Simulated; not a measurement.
**Ca: structure types compared**

Aim: relax 2 candidate structures of Ca by the same steps and rank them by energy.

Method: DFT PBEsol, scalar-relativistic, plane waves, PAW.

### 1 Starting point

Symmetry: P4_12_12, No. 92, tetragonal system. Conventional cell: a = 4.561 Å, b = 4.561 Å, c = 16.031 Å, α = 90.00°, β = 90.00°, γ = 90.00°. Ca (site symmetry 1) is surrounded by 10 Ca at 3.74 to 4.01 Å.

Structure file:

```cif
data_structure
_symmetry_space_group_name_H-M 'P4_12_12'
_symmetry_Int_Tables_number 92
_cell_length_a 4.5614
_cell_length_b 4.5614
_cell_length_c 16.0314
_cell_angle_alpha 90.000
_cell_angle_beta 90.000
_cell_angle_gamma 90.000
_cell_volume 333.55
loop_
_atom_site_label
_atom_site_type_symbol
_atom_site_symmetry_multiplicity
_atom_site_Wyckoff_symbol
_atom_site_fract_x
_atom_site_fract_y
_atom_site_fract_z
_atom_site_occupancy
Ca1 Ca 8 b 0.00713 0.48339 0.68759 1
```

This is candidate A: structure listed in a database for this formula (P4_12_12, No. 92).

### 2 A first look at the start (candidate A)

The input, input.yaml:

```yaml
crystal:
  lattice:
    - [4.561378, 0.0, 0.0]
    - [0.0, 4.561378, 0.0]
    - [0.0, 0.0, 16.031352]
  atoms:
    - { symbol: Ca, position: [0.00713, 0.483393, 0.687587] }
    - { symbol: Ca, position: [0.99287, 0.516607, 0.187587] }
    - { symbol: Ca, position: [0.983393, 0.49287, 0.437587] }
    - { symbol: Ca, position: [0.016607, 0.50713, 0.937587] }
    - { symbol: Ca, position: [0.516607, 0.99287, 0.812413] }
    - { symbol: Ca, position: [0.483393, 0.00713, 0.312413] }
    - { symbol: Ca, position: [0.49287, 0.983393, 0.562413] }
    - { symbol: Ca, position: [0.50713, 0.016607, 0.062413] }
basis:
  ecutwfc: 420
kpoints:
  mp_grid: { grid: [4, 4, 1] }
hamiltonian:
  xc: pbesol
scf:
  occupations: { method: gaussian, width: 0.1 }
  lower_state_search: "off"
output:
  forces: true
  stress: true
  eigenvalues: true
```

Standard output (excerpt; [...] marks lines left out):

```text
Warning: RAYON_NUM_THREADS=1 ignored (pool sized by the plan → 1); use --threads N
[...]
Pseudopotentials: kind: paw
Pseudopotential: Ca, paw, valence charge 10, recommended cutoff 420 eV (normal), Ca.paw
Functional definition: PBEsol
[...]
Crystal: 8 atoms, lattice volume = 333.551 Å³
Basis set: ecut = 420 eV, 6509 PW (Γ), exchange–correlation on 64×64×216 points (8 copies of the dense FFT grid, shifted against one another)
Bands: 48, of which v1, the nominal top of the filled ones, is band 40 counted from 1 (39 counted from 0)
Symmetry: 8 space group operations
Space group: P41212 (ITA 92), of the structure as read, at distance tolerance 6.9e-5 Å
k-points: 6 of 16
[...]
Entropy (-TS):   -0.042223 eV (-5.278 meV/atom)
Fermi energy:    4.971177 eV
[...]
--- Forces (eV/Å), atoms counted from 1 ---
  atom   1  Ca    -0.02098062     0.04252328    -0.00411960
  atom   2  Ca     0.02098062    -0.04252328    -0.00411960
  atom   3  Ca     0.04252328     0.02098062    -0.00411960
  atom   4  Ca    -0.04252328    -0.02098062    -0.00411960
  atom   5  Ca    -0.04252328     0.02098062     0.00411960
  atom   6  Ca     0.04252328    -0.02098062     0.00411960
  atom   7  Ca     0.02098062     0.04252328     0.00411960
  atom   8  Ca    -0.02098062    -0.04252328     0.00411960
[...]
--- Stress (GPa, compression-positive) ---
       -0.540334       0.000000       0.000000
        0.000000      -0.540334       0.000000
        0.000000       0.000000      -0.850875
  P = ⅓ Tr σ = -0.6438 GPa (-6.438 kbar)
--- Band table (eV; the first three rows and the last of 6) ---
[...]
```

Wall time 5.8 s (1 thread of an x86-64 CPU, shared host); peak memory 0.49 GiB.

The probe gives pressure -0.6 GPa, largest force 0.05 eV/Å, gap on this mesh none (metal). By this gap the next run takes a mesh of 8×8×4.

### 3 Full relaxation (candidate A)

Changes to input.yaml since step 2:

```diff
@@ -17,3 +17,3 @@
 kpoints:
-  mp_grid: { grid: [4, 4, 1] }
+  mp_grid: { grid: [8, 8, 4] }
 hamiltonian:
@@ -22,3 +22,2 @@
   occupations: { method: gaussian, width: 0.1 }
-  lower_state_search: "off"
 output:
@@ -27 +26,6 @@
   eigenvalues: true
+relax:
+  adjacent_minimum: "off"
+  f_tol: 0.01
+  max_steps: 80
+  cell: { stress_tol: 0.05 }
```

Standard output:

```text
Warning: RAYON_NUM_THREADS=1 ignored (pool sized by the plan → 1); use --threads N
Engine: dft, x86_64-unknown-linux-gnu
[... 3 set-up lines as earlier in the session ...]
  exchange = pbesol_x
  correlation = pbesol_c
Crystal: 8 atoms, lattice volume = 333.551 Å³
Basis set: ecut = 420 eV, 6509 PW (Γ), exchange–correlation on 64×64×216 points (8 copies of the dense FFT grid, shifted against one another)
Bands: 48, of which v1, the nominal top of the filled ones, is band 40 counted from 1 (39 counted from 0)
[... 2 set-up lines as earlier in the session ...]
k-points: 45 of 256 (time reversal used)
Non-local potential: Ca, projectors of the file, l = 0: 3, l = 1: 2, l = 2: 2
PAW form: soft (Blöchl's): semilocal exchange-correlation on the pseudo side does not see the compensation charge
PAW frozen core: Ca, regenerated for the run's functional, and the local potential with it (the file was generated under x = pbe(κ = 0.804, μ = 0.2195149727645171), c = pbe(β = 0.06672455060314922))
PAW one-centre angular grid: Ca, 110 points (default); XC on 64 Gauss nodes
Initial density: superposition of atomic densities (neutral atoms: chi_scale 0, normalization atom), corrected by the library's trained network
Initial wavefunctions: pseudopotential atomic-orbital guess
Functional: x = pbesol(κ = 0.804, μ = 0.12345679012345678), c = pbesol(β = 0.046)
SCF iter   1: F=—  HF=-14349.714785 eV  |F-HF|=—  |Δ(HF+E_count)|=         —  Δρ=2.63e-3  dr2=2.80e-2  ethr=1.77e-3  ⟨swp⟩=14.0  Hψ=25481  notcnv=0
automatic band count: the SCF goes on with 56 bands, as 48 were too few: the levels above may hold too much charge
preconditioner: auto → Kerker (q_TF=auto, 2.151 Å⁻¹)  [metal: Δε(μ)=0.009 eV  Ē_g=2.517 eV  σ=0.100 eV  W_gap=0.05  n_scr=66 (ndim 8)  ℏωp=8.1 eV  f_vac=0.000  D(μ)=8.16/eV (n_scr^D=66)]
SCF iter   2: F=—  HF=-14349.713370 eV  |F-HF|=—  |Δ(HF+E_count)|=   1.42e-3  Δρ=1.37e-3  dr2=9.04e-3  ethr=3.51e-5  ⟨swp⟩=2.7  Hψ=4247  notcnv=0  defer=3
SCF iter   3: F=—  HF=-14349.711212 eV  |F-HF|=—  |Δ(HF+E_count)|=   2.16e-3  Δρ=3.40e-4  dr2=7.99e-4  ethr=1.13e-5  ⟨swp⟩=3.0  Hψ=4306  notcnv=0  defer=3
SCF iter   4: F=—  HF=-14349.711051 eV  |F-HF|=—  |Δ(HF+E_count)|=   1.61e-4  Δρ=6.56e-5  dr2=9.52e-6  ethr=9.99e-7  ⟨swp⟩=2.0  Hψ=2605  notcnv=0  defer=3
SCF iter   5: F=—  HF=-14349.711421 eV  |F-HF|=—  |Δ(HF+E_count)|=   3.70e-4  Δρ=1.28e-5  dr2=6.19e-7  ethr=1.19e-8  ⟨swp⟩=2.0  Hψ=4156  notcnv=0  defer=3
SCF iter   6: F=-14349.711421 eV  HF=-14349.711421 eV  |F-HF|=1.88e-9  |Δ(HF+E_count)|=   7.96e-8  Δρ=2.24e-6  dr2=1.52e-8  ethr=1.25e-10  ⟨swp⟩=12.1  Hψ=11335  notcnv=0
SCF 1 converged in 6 iterations: F = -14349.711421 eV  dr2 = 1.52e-8
relax step   1: F+E_penalty+E_count = -14349.71142140 eV  Δ(F+E_penalty+E_count) = +0.000e0 eV  max|allowed force component| = 4.128e-2 eV/Å  Δτ_max = 0.0000 Å  P = -0.514 GPa  Ω = 333.551 Å³  (6 SCF iters, dr2 threshold 1.00e-7 eV, accepted)
Crystal: 8 atoms, lattice volume = 328.083 Å³
Basis set: ecut = 420 eV, 6429 PW (Γ), exchange–correlation on 64×64×216 points (8 copies of the dense FFT grid, shifted against one another)
Bands: 56, of which v1, the nominal top of the filled ones, is band 40 counted from 1 (39 counted from 0)
Initial density: handed on by an earlier stage of this run
Initial wavefunctions: those handed on with the density
iter 1 solved again at ethr=1.90e-6 eV; its pass at ethr=3.10e-3 eV (dr2=1.52e-3 eV) is discarded
SCF iter   1: F=—  HF=-14349.747535 eV  |F-HF|=—  |Δ(HF+E_count)|=         —  Δρ=1.01e-3  dr2=1.50e-3  ethr=1.90e-6  ⟨swp⟩=2.9  Hψ=15934  notcnv=0  defer=1
preconditioner: auto → Kerker (q_TF=auto, 2.156 Å⁻¹)  [metal: Δε(μ)=0.042 eV  Ē_g=2.508 eV  σ=0.100 eV  W_gap=0.23  n_scr=66 (ndim 8)  ℏωp=8.2 eV  f_vac=0.000  D(μ)=8.16/eV (n_scr^D=66)]
SCF iter   2: F=—  HF=-14349.748066 eV  |F-HF|=—  |Δ(HF+E_count)|=   5.31e-4  Δρ=5.91e-4  dr2=6.26e-4  ethr=1.88e-6  ⟨swp⟩=1.1  Hψ=2523  notcnv=0
SCF iter   3: F=—  HF=-14349.748818 eV  |F-HF|=—  |Δ(HF+E_count)|=   7.52e-4  Δρ=7.29e-5  dr2=2.87e-5  ethr=7.83e-7  ⟨swp⟩=2.0  Hψ=2894  notcnv=0
SCF iter   4: F=—  HF=-14349.748816 eV  |F-HF|=—  |Δ(HF+E_count)|=   1.75e-6  Δρ=3.62e-5  dr2=4.61e-6  ethr=3.59e-8  ⟨swp⟩=2.1  Hψ=3677  notcnv=0
SCF iter   5: F=-14349.748816 eV  HF=-14349.748816 eV  |F-HF|=4.76e-9  |Δ(HF+E_count)|=   6.60e-7  Δρ=5.21e-6  dr2=9.59e-8  ethr=1.00e-9  ⟨swp⟩=9.0  Hψ=10006  notcnv=0
SCF 2 converged in 5 iterations: F = -14349.748816 eV  dr2 = 9.59e-8
relax step   2: F+E_penalty+E_count = -14349.74881552 eV  Δ(F+E_penalty+E_count) = -3.739e-2 eV  max|allowed force component| = 1.617e-2 eV/Å  Δτ_max = 0.0513 Å  P = -0.255 GPa  Ω = 328.083 Å³  energy of the carried Pulay correction = +2.846e-5 eV  (5 SCF iters, dr2 threshold 8.00e-7 eV, accepted)
Crystal: 8 atoms, lattice volume = 321.635 Å³
Basis set: ecut = 420 eV, 6319 PW (Γ), exchange–correlation on 64×64×216 points (8 copies of the dense FFT grid, shifted against one another)
iter 1 solved again at ethr=1.63e-6 eV; its pass at ethr=3.10e-3 eV (dr2=1.30e-3 eV) is discarded
SCF iter   1: F=—  HF=-14349.765936 eV  |F-HF|=—  |Δ(HF+E_count)|=         —  Δρ=8.42e-4  dr2=1.27e-3  ethr=1.63e-6  ⟨swp⟩=3.1  Hψ=15182  notcnv=0
preconditioner: auto → Kerker (q_TF=auto, 2.164 Å⁻¹)  [metal: Δε(μ)=0.038 eV  Ē_g=2.524 eV  σ=0.100 eV  W_gap=0.21  n_scr=66 (ndim 8)  ℏωp=8.3 eV  f_vac=0.000  D(μ)=8.41/eV (n_scr^D=66)]
SCF iter   2: F=—  HF=-14349.766256 eV  |F-HF|=—  |Δ(HF+E_count)|=   3.20e-4  Δρ=5.06e-4  dr2=5.59e-4  ethr=1.58e-6  ⟨swp⟩=1.0  Hψ=2520  notcnv=0
SCF iter   3: F=—  HF=-14349.766485 eV  |F-HF|=—  |Δ(HF+E_count)|=   2.29e-4  Δρ=7.56e-5  dr2=2.67e-5  ethr=6.99e-7  ⟨swp⟩=2.0  Hψ=2925  notcnv=0
SCF iter   4: F=—  HF=-14349.766908 eV  |F-HF|=—  |Δ(HF+E_count)|=   4.23e-4  Δρ=3.85e-5  dr2=4.26e-6  ethr=3.34e-8  ⟨swp⟩=2.1  Hψ=3869  notcnv=0
SCF iter   5: F=-14349.766908 eV  HF=-14349.766908 eV  |F-HF|=7.94e-8  |Δ(HF+E_count)|=   2.90e-7  Δρ=7.60e-6  dr2=1.53e-7  ethr=5.77e-10  ⟨swp⟩=9.4  Hψ=11272  notcnv=0
SCF 3 converged in 5 iterations: F = -14349.766908 eV  dr2 = 1.53e-7
relax step   3: F+E_penalty+E_count = -14349.76690774 eV  Δ(F+E_penalty+E_count) = -1.809e-2 eV  max|allowed force component| = 4.082e-3 eV/Å  Δτ_max = 0.0383 Å  P = +0.082 GPa  Ω = 321.635 Å³  energy of the carried Pulay correction = +6.262e-5 eV  (5 SCF iters, dr2 threshold 4.62e-7 eV, accepted)
Crystal: 8 atoms, lattice volume = 322.737 Å³
Basis set: ecut = 420 eV, 6351 PW (Γ), exchange–correlation on 64×64×216 points (8 copies of the dense FFT grid, shifted against one another)
iter 1 solved again at ethr=3.27e-7 eV; its pass at ethr=3.10e-3 eV (dr2=2.62e-4 eV) is discarded
SCF iter   1: F=—  HF=-14349.768966 eV  |F-HF|=—  |Δ(HF+E_count)|=         —  Δρ=2.85e-4  dr2=3.63e-4  ethr=3.27e-7  ⟨swp⟩=3.0  Hψ=14254  notcnv=0  defer=1
preconditioner: auto → Kerker (q_TF=auto, 2.162 Å⁻¹)  [metal: Δε(μ)=0.038 eV  Ē_g=2.520 eV  σ=0.100 eV  W_gap=0.21  n_scr=66 (ndim 8)  ℏωp=8.3 eV  f_vac=0.000  D(μ)=9.13/eV (n_scr^D=66)]
SCF iter   2: F=—  HF=-14349.768969 eV  |F-HF|=—  |Δ(HF+E_count)|=   2.73e-6  Δρ=1.92e-4  dr2=1.87e-4  ethr=3.27e-7  ⟨swp⟩=1.0  Hψ=2520  notcnv=0
SCF iter   3: F=—  HF=-14349.768972 eV  |F-HF|=—  |Δ(HF+E_count)|=   2.70e-6  Δρ=3.27e-5  dr2=6.54e-6  ethr=2.33e-7  ⟨swp⟩=1.0  Hψ=2520  notcnv=0
SCF iter   4: F=—  HF=-14349.769373 eV  |F-HF|=—  |Δ(HF+E_count)|=   4.02e-4  Δρ=4.69e-6  dr2=3.08e-8  ethr=1.38e-10  ⟨swp⟩=7.0  Hψ=10960  notcnv=0
SCF iter   5: F=-14349.769373 eV  HF=-14349.769373 eV  |F-HF|=5.60e-10  |Δ(HF+E_count)|=   9.81e-9  Δρ=8.76e-7  dr2=3.51e-9  ethr=3.85e-11  ⟨swp⟩=2.0  Hψ=7776  notcnv=0
SCF 4 converged in 5 iterations: F = -14349.769373 eV  dr2 = 3.51e-9
relax step   4: F+E_penalty+E_count = -14349.76937302 eV  Δ(F+E_penalty+E_count) = -2.465e-3 eV  max|allowed force component| = 1.163e-3 eV/Å  Δτ_max = 0.0052 Å  P = +0.019 GPa  Ω = 322.737 Å³  energy of the carried Pulay correction = +5.674e-5 eV  (5 SCF iters, dr2 threshold 1.11e-7 eV, accepted)
Basis set: ecut = 420 eV, 6351 PW (Γ), exchange–correlation on 60×60×240 points (8 copies of the dense FFT grid, shifted against one another)
Initial wavefunctions: pseudopotential atomic-orbital guess (no wavefunctions were taken with the density)
iter 1 solved again at ethr=9.69e-8 eV; its pass at ethr=3.10e-3 eV (dr2=7.75e-5 eV) is discarded
SCF iter   1: F=—  HF=-14349.769649 eV  |F-HF|=—  |Δ(HF+E_count)|=         —  Δρ=1.31e-5  dr2=6.06e-8  ethr=9.69e-8  ⟨swp⟩=4.4  Hψ=21642  notcnv=0  defer=1
preconditioner: auto → Kerker (q_TF=auto, 2.162 Å⁻¹)  [metal: Δε(μ)=0.037 eV  Ē_g=2.520 eV  σ=0.100 eV  W_gap=0.21  n_scr=66 (ndim 8)  ℏωp=8.3 eV  f_vac=0.000  D(μ)=9.10/eV (n_scr^D=66)]
SCF iter   2: F=—  HF=-14349.769336 eV  |F-HF|=—  |Δ(HF+E_count)|=   3.13e-4  Δρ=7.02e-6  dr2=1.73e-8  ethr=7.57e-11  ⟨swp⟩=2.4  Hψ=4413  notcnv=0
SCF iter   3: F=—  HF=-14349.769336 eV  |F-HF|=—  |Δ(HF+E_count)|=   4.75e-8  Δρ=3.14e-7  dr2=2.79e-10  ethr=2.16e-11  ⟨swp⟩=2.1  Hψ=4327  notcnv=0
SCF iter   4: F=-14349.769336 eV  HF=-14349.769336 eV  |F-HF|=1.82e-11  |Δ(HF+E_count)|=  6.91e-11  Δρ=1.44e-7  dr2=6.80e-11  ethr=1.00e-12  ⟨swp⟩=8.9  Hψ=8793  notcnv=0
SCF 5 converged in 4 iterations: F = -14349.769336 eV  dr2 = 6.80e-11
relax step   5: F+E_penalty+E_count = -14349.76933563 eV  Δ(F+E_penalty+E_count) = +3.739e-5 eV  max|allowed force component| = 1.163e-3 eV/Å  Δτ_max = 0.0000 Å  P = +0.019 GPa  Ω = 322.737 Å³  stress off target by 3.63e-2 GPa  SCF on the basis re-selected at this cell (its energy is not comparable with the rows above)  (4 SCF iters)
basis re-selected at this cell: Δ(F+E_penalty+E_count) = +3.739e-5 eV, ΔP = +0.000 GPa vs the last step (what re-selecting the basis moved, of the pressure what is left beyond the Pulay correction that the steps carried, after the strain that the cell walked since its last selection, with what the two solves' SCF thresholds leave and, on support functions, any second-order correction that the steps lacked; it is no measure of the basis error at this ecutwfc). The dense FFT grid was sized anew with the basis: this SCF ran on 30×30×120 points, the steps before it on 32×32×108, so part of this shift can come from that change (see relax.cell in the input reference). This SCF's stress stands 3.63e-2 GPa from its target on what of the cell is left free (relax.cell.stress_tol is 5.00e-2 GPa) and its largest allowed force component is 1.16e-3 eV/Å (relax.f_tol is 1.00e-2 eV/Å): within both
SCF converged after 4 iterations
Free energy (F): -14349.769336 eV
Harris-Foulkes:  -14349.769336 eV  (|F-HF|=1.82e-11)
Internal energy: -14349.723844 eV  (E = F + TS)
E sigma→0 (E₀):  -14349.746590 eV
Entropy (-TS):   -0.045492 eV (-5.687 meV/atom)
Fermi energy:    5.245310 eV
--- Per-component energies (eV) ---
  E_band       = -1368.036559
  E_kinetic    = 2205.058536
  E_local      = -6683.938419  (includes V_loc(G=0)·N_el)
  E_nonlocal   = 517.943388
  E_hartree    = 2229.011003
  E_xc         = -1074.724082
  E_vxc        = -1346.589814  (∫ρ·V_xc dr)
  E_paw        = -6693.832306  (= ΣΔE_a)
  E_vpaw       = -518.531899  (= ΣTr[D̂ρ^β])
  E_aug_tail   = -0.000046  (compensation charges beyond the density's cutoff)
  E_ewald      = -4850.192272
  E_core_change = 0.950355  (= ΣΔE_core)
  E_smearing   = -0.045492  (= −TS)
  E_closure    = -0.000000  (closes the sum)
  Σ components = -14349.769336   (vs F -14349.769336, Δ=0.00e0)
--- Forces (eV/Å), atoms counted from 1 ---
  atom   1  Ca     0.00021941    -0.00116273     0.00011024
  atom   2  Ca    -0.00021941     0.00116273     0.00011024
  atom   3  Ca    -0.00116273    -0.00021941     0.00011024
  atom   4  Ca     0.00116273     0.00021941     0.00011024
  atom   5  Ca     0.00116273    -0.00021941    -0.00011024
  atom   6  Ca    -0.00116273     0.00021941    -0.00011024
  atom   7  Ca    -0.00021941    -0.00116273    -0.00011024
  atom   8  Ca     0.00021941     0.00116273    -0.00011024
  max |Σ_I F_I| component: 1.90e-19 eV/Å
--- Stress (GPa, compression-positive) ---
        0.010046      -0.000000      -0.000000
       -0.000000       0.010046       0.000000
       -0.000000       0.000000       0.036277
  P = ⅓ Tr σ = 0.0188 GPa (0.188 kbar)
--- Band table (eV; the first three rows and the last of 45) ---
  k-point 0: bands = ["-36.5493", "-36.5433", "-36.5433", "-36.5307", "-36.5307", "-36.5204", "-36.5204", "-36.5169", "-17.6569", "-17.6569", "-17.6562", "-17.6562", "-17.6482", "-17.6435", "-17.6435", "-17.6364", "-17.6364", "-17.6364", "-17.6364", "-17.5896", "-17.5896", "-17.5895", "-17.5895", "-17.5844", "-17.5844", "-17.5465", "-17.5465", "-17.5465", "-17.5465", "-17.5459", "-17.5297", "-17.5297", "1.0841", "1.7213", "1.7213", "3.3953", "3.3953", "5.0625", "5.0625", "5.1604", "5.3043", "5.5867", "5.5867", "6.7593", "6.7595", "7.2654", "7.2654", "7.2655", "7.2655", "7.3476", "7.4552", "7.4552", "7.4552", "7.4553", "7.6402", "7.6402"]
  k-point 1: bands = ["-36.5489", "-36.5458", "-36.5404", "-36.5339", "-36.5276", "-36.5224", "-36.5189", "-36.5171", "-17.6574", "-17.6555", "-17.6555", "-17.6538", "-17.6516", "-17.6490", "-17.6450", "-17.6450", "-17.6319", "-17.6260", "-17.6260", "-17.6021", "-17.6021", "-17.6010", "-17.5773", "-17.5773", "-17.5691", "-17.5554", "-17.5554", "-17.5487", "-17.5393", "-17.5393", "-17.5308", "-17.5308", "1.1250", "1.4472", "2.0630", "2.9131", "3.8887", "4.7675", "5.1875", "5.2278", "5.3044", "5.4021", "5.8196", "6.4124", "7.1277", "7.2585", "7.2585", "7.3205", "7.3205", "7.3630", "7.3635", "7.3669", "7.5145", "7.5545", "7.5545", "7.5869"]
  k-point 2: bands = ["-36.5477", "-36.5477", "-36.5372", "-36.5372", "-36.5249", "-36.5249", "-36.5178", "-36.5178", "-17.6561", "-17.6561", "-17.6516", "-17.6516", "-17.6515", "-17.6515", "-17.6510", "-17.6510", "-17.6173", "-17.6173", "-17.6144", "-17.6144", "-17.6144", "-17.6144", "-17.5658", "-17.5658", "-17.5658", "-17.5658", "-17.5568", "-17.5568", "-17.5340", "-17.5340", "-17.5340", "-17.5340", "1.2469", "1.2469", "2.4640", "2.4640", "4.3609", "4.3609", "5.2684", "5.2684", "5.2917", "5.2917", "6.0966", "6.0966", "7.2940", "7.2940", "7.2940", "7.2940", "7.4225", "7.4225", "7.4272", "7.4272", "7.4272", "7.4272", "7.5041", "7.5041"]
  k-point 44: bands = ["-36.5312", "-36.5312", "-36.5312", "-36.5312", "-36.5295", "-36.5295", "-36.5295", "-36.5295", "-17.6911", "-17.6911", "-17.6911", "-17.6911", "-17.6412", "-17.6412", "-17.6412", "-17.6412", "-17.6328", "-17.6328", "-17.6328", "-17.6328", "-17.6009", "-17.6009", "-17.6009", "-17.6009", "-17.5746", "-17.5746", "-17.5746", "-17.5746", "-17.5303", "-17.5303", "-17.5303", "-17.5303", "4.3475", "4.3475", "4.3475", "4.3475", "5.1055", "5.1055", "5.1055", "5.1055", "5.3050", "5.3050", "5.3050", "5.3050", "5.3589", "5.3589", "5.3589", "5.3589", "5.9183", "5.9183", "5.9183", "5.9183", "6.7353", "6.7353", "6.7353", "6.7353"]
--- Relaxed structure (4 steps of the walk, 4 accepted, 1 SCFs on fresh bases) ---
  F+E_penalty+E_count = -14349.76933563 eV   max|allowed force component| = 1.163e-3 eV/Å   (the final SCF, on the basis selected at the relaxed cell)
  cell:  # Å, volume = 322.7368 Å³
    - [4.4326270251620565, -5.066901341510129e-34, 0.0]
    - [-5.066901341510129e-34, 4.4326270251620565, 5.066901341510129e-34]
    - [0.0, 1.780805689750358e-33, 16.425784243480425]
  atoms:
    - { symbol: Ca, position: [-0.00015103138669037144, 0.5004021292517075, 0.6874982089321522] }
    - { symbol: Ca, position: [1.000151031386691, 0.49959787074829287, 0.1874982089321523] }
    - { symbol: Ca, position: [1.0004021292517076, 0.5001510313866905, 0.4374982089321524] }
    - { symbol: Ca, position: [-0.0004021292517073187, 0.4998489686133098, 0.9374982089321523] }
    - { symbol: Ca, position: [0.49959787074829287, 1.000151031386691, 0.812501791067848] }
    - { symbol: Ca, position: [0.5004021292517075, -0.0001510313866903722, 0.31250179106784776] }
    - { symbol: Ca, position: [0.5001510313866905, 1.0004021292517078, 0.5625017910678479] }
    - { symbol: Ca, position: [0.4998489686133098, -0.0004021292517073157, 0.06250179106784777] }
```

Run time: 5 min. Hardware: 1 thread of an x86-64 CPU, shared host; peak memory 0.91 GiB.

The steps of the relaxation:

```csv
step,energy from step 1 (eV/cell),largest force component (eV/Å),pressure (GPa),volume (Å³)
1,0.0000,0.0413,-0.51,333.55
2,-0.0374,0.0162,-0.25,328.08
3,-0.0555,0.0041,0.08,321.63
4,-0.0580,0.0012,0.02,322.74
5,-0.0579,0.0012,0.02,322.74
```

Step 1 is the start. Step 5 repeats the geometry before it on a plane-wave basis chosen anew for that cell, so its energy need not be comparable with the rows above.

|  | before | after | change |
| --- | --- | --- | --- |
| a (Å) | 4.561 | 4.433 | -2.8 % |
| b (Å) | 4.561 | 4.433 | -2.8 % |
| c (Å) | 16.031 | 16.426 | +2.5 % |
| volume (Å³/atom) | 41.69 | 40.34 | -3.2 % |
| shortest distance (Å) | 3.744 | 3.746 | 0.0 % |
| space group (0.01 Å) | P4_12_12 | I4/mmm | changed |

Forces and stress were held to the start's 8 operations: a distortion of lower symmetry was not tested.

### 4 Candidate B: structure listed in a database for this formula (Ibam, No. 72)

It takes space group Ibam (No. 72, orthorhombic). The conventional cell has a = 7.446 Å, b = 7.456 Å, c = 6.660 Å, α = 90.00°, β = 90.00°, γ = 90.00°. Ca (site symmetry m) has 7 Ca at 3.60 to 3.91 Å as nearest neighbours.

```xyz
4
Lattice="-3.7228 3.7278 3.3301 3.7228 -3.7278 3.3301 3.7228 3.7278 -3.3301" Properties=species:S:1:pos:R:3 pbc="T T T"
Ca    4.9947    1.2706    0.0000
Ca   -1.2719    2.4572    3.3301
Ca    2.4509    1.2706    3.3301
Ca    1.2719    2.4572    0.0000
```

(Part 1 of 2 ends here.)
